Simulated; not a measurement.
# H₄I₂N₂Zr: single points with varied inputs, part 2 of 2

Gaussian basis; the settings change from run to run. Earlier steps stand in the parts before.

### 5 PBE-QIDH/def2-TZVP

This run has charge -1, multiplicity 2, atoms shaken by 0.08 Å.

The input, in.yaml:

```yaml
crystal:
  periodic: [false, false, false]
  atoms:
    - {symbol: N, position_ang: [1.409698, 0.891338, -0.463114]}
    - {symbol: Zr, position_ang: [-0.348222, 0.090714, -0.409070]}
    - {symbol: N, position_ang: [-0.281822, -1.138101, 0.965178]}
    - {symbol: I, position_ang: [-0.930402, -1.147709, -2.684425]}
    - {symbol: I, position_ang: [-2.413411, 2.112260, 0.085136]}
    - {symbol: H, position_ang: [1.602813, 1.665610, -1.166531]}
    - {symbol: H, position_ang: [2.192291, 0.779900, 0.252851]}
    - {symbol: H, position_ang: [-0.235179, -2.134600, 1.114023]}
    - {symbol: H, position_ang: [-0.815934, -0.956622, 2.110716]}
basis:
  gaussian: {orbitals: def2-TZVP}
total_charge: -1
magnetization: {spin_polarized: true, initial_magnetization: 1}
hamiltonian: {xc: {name: PBE-QIDH}}
output: {forces: true}
```

Launch:

```console
$ dft run in.yaml --threads 4 --pin off --events-out ev --progress --plain --max-ram 11315MiB
```

The log of the run:

```text
Functional definition: PBE-QIDH
  name "PBE-QIDH"
  cite "Brémond, Sancho-García, Pérez-Jiménez & Adamo, J. Chem. Phys. 141, 031101 (2014) doi:10.1063/1.4890314"
  cite "Perdew, Burke & Ernzerhof, Phys. Rev. Lett. 77, 3865 (1996) doi:10.1103/PhysRevLett.77.3865"
  parameter a = 3^(-1/3)
  parameter c = 1/3
  exchange = (1 - a)*pbe_x + a*exact_x
  correlation = (1 - c)*pbe_c + c*(mp2_os + mp2_ss)
1927 factors; integrals over basis functions are off by at most 1.5e-3 eV
mean field evaluation 1: about -20496.3104 eV, gradient 3.7e1 eV
mean field evaluation 2: about -20496.4082 eV, gradient 3.7e1 eV
mean field evaluation 4: about -20502.1456 eV, gradient 5.8e0 eV
mean field evaluation 8: about -20502.5702 eV, gradient 1.3e0 eV
mean field evaluation 16: about -20502.7754 eV, gradient 7.6e-2 eV
mean field evaluation 32: about -20502.7769 eV, gradient 4.6e-3 eV
mean field evaluation 64: about -20502.6755 eV, gradient 6.1e-1 eV
mean field evaluation 96: about -20502.7767 eV, gradient 1.1e-1 eV
mean field -20502.77689121 eV, -753.4631534706 hartree, gradient 7.9e-6 eV, S^2 0.769644; 7 other end points of the search recorded, 0 dependent functions left out
10 core orbitals not correlated: weight in the atoms' cores, before any rotation towards them, 1.000 or more for the frozen orbitals, at most 0.000 for the correlated occupied ones
reference -20502.77691203 eV, -753.4631542358 hartree; 31, 30 occupied and 185, 186 virtual orbitals, 1927 factors
second order -52.85200744 eV of doubles, -0.00000000 eV of singles
the calculation of the forces begins
Total energy: -20520.39424784 eV, -754.1105793855 hartree
Atom 0 at     1.409698     0.891338    -0.463114 Å, force     4.373874     2.213706     0.277509 eV/Å
Atom 1 at    -0.348222     0.090714    -0.409070 Å, force    -2.509543     2.432195    -1.772515 eV/Å
Atom 2 at    -0.281822    -1.138101     0.965178 Å, force    -1.569407    -2.671145     6.025090 eV/Å
Atom 3 at    -0.930402    -1.147709    -2.684425 Å, force    -0.330239    -0.870204    -1.612865 eV/Å
Atom 4 at    -2.413411     2.112260     0.085136 Å, force     0.011980    -0.110887     0.141720 eV/Å
Atom 5 at     1.602813     1.665610    -1.166531 Å, force    -0.017359    -1.458127     1.524072 eV/Å
Atom 6 at     2.192291     0.779900     0.252851 Å, force    -1.510668     0.474524    -1.819997 eV/Å
Atom 7 at    -0.235179    -2.134600     1.114023 Å, force     0.349084    -0.096611    -0.409324 eV/Å
Atom 8 at    -0.815934    -0.956622     2.110716 Å, force     1.202278     0.086549    -2.353690 eV/Å
Dipole moment:     0.419869    -0.035115    -0.193276 e Å
```

It took 86 s on 4 threads of Arm Neoverse V1, shared host; peak memory 1.4 GiB.

Largest force 6.775 eV/Å, ⟨S²⟩ 0.770.

### 6 CAM-B3LYP/def2-TZVPP

This run has D3(BJ) dispersion.

The input, in.yaml:

```yaml
crystal:
  periodic: [false, false, false]
  atoms:
    - {symbol: N, position_ang: [1.350409, 0.920583, -0.432657]}
    - {symbol: Zr, position_ang: [-0.478222, 0.108404, -0.383733]}
    - {symbol: N, position_ang: [-0.451676, -1.140360, 1.174751]}
    - {symbol: I, position_ang: [-0.877551, -1.282722, -2.704250]}
    - {symbol: I, position_ang: [-2.307326, 2.099328, 0.028931]}
    - {symbol: H, position_ang: [1.646753, 1.601641, -1.120920]}
    - {symbol: H, position_ang: [2.114218, 0.731337, 0.200775]}
    - {symbol: H, position_ang: [-0.239761, -2.129011, 1.125149]}
    - {symbol: H, position_ang: [-0.756845, -0.909200, 2.111945]}
basis:
  gaussian: {orbitals: def2-TZVPP}
hamiltonian: {xc: {name: CAM-B3LYP}, dispersion: d3bj}
```

Same command.

The log of the run:

```text
Functional definition: CAM-B3LYP
  name "CAM-B3LYP"
  cite "Yanai, Tew & Handy, Chem. Phys. Lett. 393, 51 (2004) doi:10.1016/j.cplett.2004.06.011"
  cite "Iikura, Tsuneda, Yanai & Hirao, J. Chem. Phys. 115, 3540 (2001) doi:10.1063/1.1383587"
  cite "Becke, Phys. Rev. A 38, 3098 (1988) doi:10.1103/PhysRevA.38.3098"
  cite "Lee, Yang & Parr, Phys. Rev. B 37, 785 (1988) doi:10.1103/PhysRevB.37.785"
  cite "Vosko, Wilk & Nusair, Can. J. Phys. 58, 1200 (1980) doi:10.1139/p80-159"
  parameter alpha = 0.19
  parameter beta = 0.46
  parameter omega = 0.33/bohr
  parameter ac = 0.81
  # Exact exchange under (alpha + beta erf(omega r))/r, Becke's under what is left of 1/r.
  exchange = (1 - alpha - beta)*b88_x + beta*b88_x_sr(omega) + alpha*exact_x + beta*exact_x_lr(omega)
  correlation = (1 - ac)*vwn5_c + ac*lyp_c
1714 factors; their error is unknown
431 factors; integrals over basis functions are off by at most 3.6e-5 eV
mean field evaluation 1: about -20519.1856 eV, gradient 8.6e1 eV
mean field evaluation 2: about -20487.5878 eV, gradient 1.5e2 eV
mean field evaluation 4: about -20532.6020 eV, gradient 1.1e1 eV
mean field evaluation 8: about -20532.8668 eV, gradient 1.7e-1 eV
mean field evaluation 16: about -20533.2962 eV, gradient 5.2e-4 eV
mean field -20533.29622409 eV, -754.5847182671 hartree, gradient 1.2e-5 eV, S^2 0.000000; 0 other end points of the search recorded, 0 dependent functions left out
reference -20533.29637152 eV, -754.5847236851 hartree; 40, 40 occupied and 234, 234 virtual orbitals, 1714 factors
Total energy: -20533.61249022 eV, -754.5963408333 hartree
```

It took 6.5 s on 4 threads of Arm Neoverse V1, shared host; peak memory 0.83 GiB.

### 7 r2SCAN0/def2-mTZVP

Set apart from the defaults: charge -1, multiplicity 2, D4 dispersion.

Edit in.yaml of step 6 so:

```diff
@@ -13,3 +13,6 @@
 basis:
-  gaussian: {orbitals: def2-TZVPP}
-hamiltonian: {xc: {name: CAM-B3LYP}, dispersion: d3bj}
+  gaussian: {orbitals: def2-mTZVP}
+total_charge: -1
+magnetization: {spin_polarized: true, initial_magnetization: 1}
+hamiltonian: {xc: {name: r2SCAN0}, dispersion: d4}
+output: {forces: true}
```

Same command.

The log of the run:

```text
Functional definition: r2SCAN0
  name "r2SCAN0"
  cite "Bursch, Neugebauer, Ehlert & Grimme, J. Chem. Phys. 156, 134105 (2022) doi:10.1063/5.0086040"
  cite "Furness, Kaplan, Ning, Perdew & Sun, J. Phys. Chem. Lett. 11, 8208 (2020) doi:10.1021/acs.jpclett.0c02405"
  cite "Furness, Kaplan, Ning, Perdew & Sun, J. Phys. Chem. Lett. 11, 9248 (2020) doi:10.1021/acs.jpclett.0c03077"
  parent r2scan
  parameter a = 0.25
  parameter k0 = 0.174
  parameter k1 = 0.065
  parameter a1 = 4.9479
  exchange = (1 - a)*r2scan_x(k0 = k0, k1 = k1, a1 = a1) + a*exact_x
  correlation = r2scan_c
1511 factors; integrals over basis functions are off by at most 1.0e-3 eV
mean field evaluation 1: about -20524.6231 eV, gradient 4.6e1 eV
mean field evaluation 2: about -20507.2433 eV, gradient 7.5e1 eV
mean field evaluation 4: about -20532.7433 eV, gradient 4.7e0 eV
mean field evaluation 8: about -20532.9360 eV, gradient 1.9e-1 eV
mean field evaluation 16: about -20532.9367 eV, gradient 5.3e-3 eV
mean field evaluation 32: about -20532.9367 eV, gradient 1.5e-5 eV
mean field -20532.93668965 eV, -754.5715056201 hartree, gradient 4.3e-6 eV, S^2 0.754624; 6 other end points of the search recorded, 0 dependent functions left out
the calculation of the forces begins
reference -20532.93671329 eV, -754.5715064889 hartree; 41, 40 occupied and 114, 115 virtual orbitals, 1511 factors
Total energy: -20533.03599371 eV, -754.5751549771 hartree
Atom 0 at     1.350409     0.920583    -0.432657 Å, force     1.518101     0.517361     0.153882 eV/Å
Atom 1 at    -0.478222     0.108404    -0.383733 Å, force    -0.233738     0.470808    -0.702496 eV/Å
Atom 2 at    -0.451676    -1.140360     1.174751 Å, force     0.007543    -0.865302     1.076828 eV/Å
Atom 3 at    -0.877551    -1.282722    -2.704250 Å, force    -0.263381    -0.846206    -1.137279 eV/Å
Atom 4 at    -2.307326     2.099328     0.028931 Å, force    -1.025196     0.959969     0.321856 eV/Å
Atom 5 at     1.646753     1.601641    -1.120920 Å, force     0.023113    -0.061712     0.087900 eV/Å
Atom 6 at     2.114218     0.731337     0.200775 Å, force    -0.039914     0.060618    -0.094671 eV/Å
Atom 7 at    -0.239761    -2.129011     1.125149 Å, force    -0.013913    -0.067667     0.188972 eV/Å
Atom 8 at    -0.756845    -0.909200     2.111945 Å, force     0.027385    -0.167870     0.105008 eV/Å
Dipole moment:     0.280631     0.021928     0.118376 e Å
```

Run time: 33 s. Hardware: 4 threads of Arm Neoverse V1, shared host; peak memory 0.89 GiB.

Largest force 1.611 eV/Å, ⟨S²⟩ 0.755.

### 8 PBE0-DH/x2c-TZVPPall

Options: the search for lower states set to off.

Edit in.yaml of step 7 so:

```diff
@@ -13,6 +13,5 @@
 basis:
-  gaussian: {orbitals: def2-mTZVP}
-total_charge: -1
-magnetization: {spin_polarized: true, initial_magnetization: 1}
-hamiltonian: {xc: {name: r2SCAN0}, dispersion: d4}
+  gaussian: {orbitals: x2c-TZVPPall}
+hamiltonian: {xc: {name: PBE0-DH}}
+scf: {lower_state_search: off}
 output: {forces: true}
```

Same command.

The log of the run:

```text
Functional definition: PBE0-DH
  name "PBE0-DH"
  cite "Brémond & Adamo, J. Chem. Phys. 135, 024106 (2011) doi:10.1063/1.3604569"
  cite "Perdew, Burke & Ernzerhof, Phys. Rev. Lett. 77, 3865 (1996) doi:10.1103/PhysRevLett.77.3865"
  parameter a = 1/2
  parameter c = 1/8
  exchange = (1 - a)*pbe_x + a*exact_x
  correlation = (1 - c)*pbe_c + c*(mp2_os + mp2_ss)
these checks for a lower state are left out or cut short: starts, cluster_reference, orbital_swaps, neighbouring_geometries, increment
2465 factors; integrals over basis functions are off by at most 1.0e-3 eV
mean field evaluation 1: about -488171.1536 eV, gradient 7.5e1 eV
mean field evaluation 2: about -488171.2257 eV, gradient 7.5e1 eV
mean field evaluation 4: about -488180.9608 eV, gradient 2.0e1 eV
mean field evaluation 8: about -488181.7919 eV, gradient 3.6e-1 eV
mean field evaluation 16: about -488181.7988 eV, gradient 4.9e-4 eV
mean field -488181.79883498 eV, -17940.3502056775 hartree, gradient 8.8e-7 eV, S^2 0.000000; 0 other end points of the search recorded, 0 dependent functions left out
52 core orbitals not correlated: weight in the atoms' cores, before any rotation towards them, 1.000 or more for the frozen orbitals, at most 0.000 for the correlated occupied ones
reference -488181.79886863 eV, -17940.3502069143 hartree; 30, 30 occupied and 235, 235 virtual orbitals, 2465 factors
second order -58.78750215 eV of doubles, -0.00000000 eV of singles
the calculation of the forces begins
Total energy: -488189.14730640 eV, -17940.6202570213 hartree
Relativity: scalar
Atom 0 at     1.350409     0.920583    -0.432657 Å, force     0.027457     0.012193    -0.000936 eV/Å
Atom 1 at    -0.478222     0.108404    -0.383733 Å, force     0.103356    -0.007748     0.063311 eV/Å
Atom 2 at    -0.451676    -1.140360     1.174751 Å, force    -0.018356    -0.027028     0.027238 eV/Å
Atom 3 at    -0.877551    -1.282722    -2.704250 Å, force     0.006491     0.030600     0.056557 eV/Å
Atom 4 at    -2.307326     2.099328     0.028931 Å, force     0.040703    -0.049975    -0.008199 eV/Å
Atom 5 at     1.646753     1.601641    -1.120920 Å, force    -0.045788    -0.120424     0.125416 eV/Å
Atom 6 at     2.114218     0.731337     0.200775 Å, force    -0.128940     0.039337    -0.116018 eV/Å
Atom 7 at    -0.239761    -2.129011     1.125149 Å, force    -0.040471     0.174042     0.018393 eV/Å
Atom 8 at    -0.756845    -0.909200     2.111945 Å, force     0.055548    -0.050996    -0.165763 eV/Å
Dipole moment:     0.527528    -0.157338     0.470420 e Å
Checks for a lower state left out: starts, cluster_reference, orbital_swaps, neighbouring_geometries, increment
```

Run time: 70 s. Hardware: 4 threads of Arm Neoverse V1, shared host; peak memory 2 GiB.

Largest force 0.182 eV/Å, dipole 3.48 D.

### 9 All runs side by side

| level | charge | multiplicity | geometry | functions | energy (eV) | time |
| --- | --- | --- | --- | --- | --- | --- |
| r2SCANh/def2-SVPD | -1 | 2 | relaxed | 176 | -20536.110 | 94 s |
| B97M-V/ANO-RCC-VTZP | 0 | 1 | scaled | 320 | -488130.278 | 73 s |
| B3LYP5/def2-SVP | 0 | 1 | relaxed | 131 | -20528.549 | 11 s |
| PBE-QIDH/def2-TZVP | -1 | 2 | shaken | 226 | -20520.394 | 86 s |
| CAM-B3LYP/def2-TZVPP | 0 | 1 | relaxed | 274 | -20533.612 | 6.5 s |
| r2SCAN0/def2-mTZVP | -1 | 2 | relaxed | 155 | -20533.036 | 33 s |
| PBE0-DH/x2c-TZVPPall | 0 | 1 | relaxed | 317 | -488189.147 | 70 s |

### 10 Summary of results

This closing draws on all 2 parts.

| quantity | value |
| --- | --- |
| runs | 7 |
| quickest | CAM-B3LYP/def2-TZVPP, 6.5 s |
| slowest | r2SCANh/def2-SVPD, 94 s |
| spread of total energies, same state and geometry | 467660.6 eV |
| dipole, same state and geometry | 3.48 to 3.82 D |

Run time spans a factor of 14, from CAM-B3LYP/def2-TZVPP to r2SCANh/def2-SVPD. The jobs differ in tasks and options as well as level. Total energies at one charge and spin differ by 467661 eV between levels, so only differences within one level mean anything. Some of these runs are scalar-relativistic and others not, which shifts the totals of all-electron atoms past neon by several eV an atom and more; core potentials, where a basis has them, take the core out of the total altogether. At the PBE0-D4/def2-TZVP geometry and in the same state, the sound runs without point charges leave forces up to 0.43 eV/Å (B3LYP5/def2-SVP), against 2.1 eV/Å where the atoms were moved.
